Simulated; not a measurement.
**Cu4O3: one candidate structure**

Where does Cu4O3 go from the start given, structure listed in a database for this formula (P4/nmm, No. 129)?

Computed with an electronic-structure code (DFT r2SCAN, scalar-relativistic, plane waves, PAW, unless a step's input says otherwise).

## Step 1: The system as given

It takes space group P4/nmm (No. 129, tetragonal). Conventional cell: a = 4.048 Å, b = 4.048 Å, c = 9.386 Å, α = 90.00°, β = 90.00°, γ = 90.00°. Cu (site symmetry 4mm) is surrounded by 4 O at 2.05 Å. Cu (site symmetry -4m2) has 2 O at 1.90 Å as nearest neighbours. Cu (site symmetry -4m2) has 4 O at 2.03 Å as nearest neighbours. Around Cu (site symmetry 4mm) lie 4 O at 2.02 Å. O (site symmetry 2mm) is surrounded by 5 Cu at 1.90 to 2.05 Å. Around O (site symmetry 4mm) lie 4 Cu at 2.03 Å.

As a file:

```xyz
14
Lattice="4.0484 0.0000 0.0000 0.0000 4.0484 0.0000 0.0000 0.0000 9.3865" Properties=species:S:1:pos:R:3 pbc="T T T"
Cu    0.0000    2.0242    7.1655
Cu    2.0242    0.0000    2.2209
Cu    0.0000    0.0000    0.0000
Cu    0.0000    0.0000    4.6932
Cu    2.0242    0.0000    7.4717
Cu    0.0000    2.0242    1.9147
Cu    2.0242    2.0242    0.0000
Cu    2.0242    2.0242    4.6932
O     0.0000    0.0000    1.9036
O     0.0000    0.0000    7.4829
O     0.0000    2.0242    4.7690
O     2.0242    0.0000    4.6175
O     2.0242    2.0242    1.9036
O     2.0242    2.0242    7.4829
```

## Step 2: A first look at the start

Input file input.yaml:

```yaml
crystal:
  lattice:
    - [4.048405, 0.0, 0.0]
    - [0.0, 4.048405, 0.0]
    - [0.0, 0.0, 9.38647]
  atoms:
    - { symbol: Cu, position: [0.0, 0.5, 0.76339], spin: 1.0 }
    - { symbol: Cu, position: [0.5, 0.0, 0.23661], spin: 1.0 }
    - { symbol: Cu, position: [0.0, 0.0, 0.0], spin: 1.0 }
    - { symbol: Cu, position: [0.0, 0.0, 0.5], spin: 1.0 }
    - { symbol: Cu, position: [0.5, 0.0, 0.796011], spin: 1.0 }
    - { symbol: Cu, position: [0.0, 0.5, 0.203989], spin: 1.0 }
    - { symbol: Cu, position: [0.5, 0.5, 0.0], spin: 1.0 }
    - { symbol: Cu, position: [0.5, 0.5, 0.5], spin: 1.0 }
    - { symbol: O, position: [0.0, 0.0, 0.202801] }
    - { symbol: O, position: [0.0, 0.0, 0.797199] }
    - { symbol: O, position: [0.0, 0.5, 0.508068] }
    - { symbol: O, position: [0.5, 0.0, 0.491932] }
    - { symbol: O, position: [0.5, 0.5, 0.202801] }
    - { symbol: O, position: [0.5, 0.5, 0.797199] }
basis:
  ecutwfc: 500
kpoints:
  mp_grid: { grid: [4, 4, 2] }
hamiltonian:
  xc: r2scan
scf:
  occupations: { method: gaussian, width: 0.1 }
  lower_state_search: "off"
output:
  forces: true
  stress: true
  eigenvalues: true
  populations: true
magnetization:
  spin_polarized: true
```

The run is started by

```
> dft run input.yaml --threads 1 --pin off --max-ram 3072MiB --backend cpu --events-out ev --progress --plain --runs-dir out
```

The log of the run, cut to the lines that bear on the results:

```text
[...]
this state was not tested for a lower state beside it, because the mixer in use, unlike msr1, does not test its closes by its own steps (another_mixer; see scf.mixing.algorithm and scf.lower_state_search)
SCF converged after 26 iterations
Magnetization: 2.5814 μB (95.2907 up, 92.7093 down)
Absolute magnetization: 2.8413 μB (∫|ρ↑−ρ↓|, with the PAW one-centre terms)
Spin contamination: 0.0167 ħ² per cell (⟨S²⟩ above its minimum at these occupations)
[...]
Free energy (F): -56453.092336 eV
[...]
E sigma→0 (E₀):  -56453.080874 eV
Entropy (-TS):   -0.022924 eV (-1.637 meV/atom)
Fermi energy:    11.928480 eV
[...]
--- Forces (eV/Å), atoms counted from 1 ---
[...]
        0.000000      -4.898768       0.000000
        0.000000       0.000000      -4.301948
  P = ⅓ Tr σ = -4.6998 GPa (-46.998 kbar)
--- Band table (eV; the first three rows and the last of 24) ---
[...]
--- Löwdin populations: 14 sites ---
  site symbol       q [e]    m [muB]
     0     Cu     18.0462     0.3152
     1     Cu     18.0462     0.3152
     2     Cu     18.4551     0.0094
     3     Cu     17.9974     0.2120
     4     Cu     18.0773     0.2899
     5     Cu     18.0773     0.2899
     6     Cu     18.4551     0.0094
     7     Cu     17.9974     0.2120
     8      O      6.9910     0.1734
     9      O      6.9910     0.1734
    10      O      7.0103     0.1180
    11      O      7.0103     0.1180
    12      O      6.9910     0.1734
    13      O      6.9910     0.1734
  spilling = 0.004592 (of n_electrons = 188.000000)
```

Hardware: 1 thread of Arm Neoverse V2, shared host; peak memory 0.97 GiB.

Per atom:

| atom | moment in the atom's sphere (μB) | Löwdin electrons |
| --- | --- | --- |
| Cu1 | 0.36 | 18.05 |
| Cu2 | 0.36 | 18.05 |
| Cu3 | 0.02 | 18.46 |
| Cu4 | 0.24 | 18.00 |
| Cu5 | 0.33 | 18.08 |
| Cu6 | 0.33 | 18.08 |
| Cu7 | 0.02 | 18.46 |
| Cu8 | 0.24 | 18.00 |
| O9 | 0.14 | 6.99 |
| O10 | 0.14 | 6.99 |
| O11 | 0.10 | 7.01 |
| O12 | 0.10 | 7.01 |
| O13 | 0.14 | 6.99 |
| O14 | 0.14 | 6.99 |

The Löwdin counts miss 0.86 of the 188 electrons, which the atomic orbitals do not span, so they are no charges.

The probe gives pressure -4.7 GPa, largest force 0.26 eV/Å, gap on this mesh none (metal). With stress or forces this large, a rough relaxation on a coarse mesh goes ahead of the careful one.

(Part 1 of 3 ends here.)
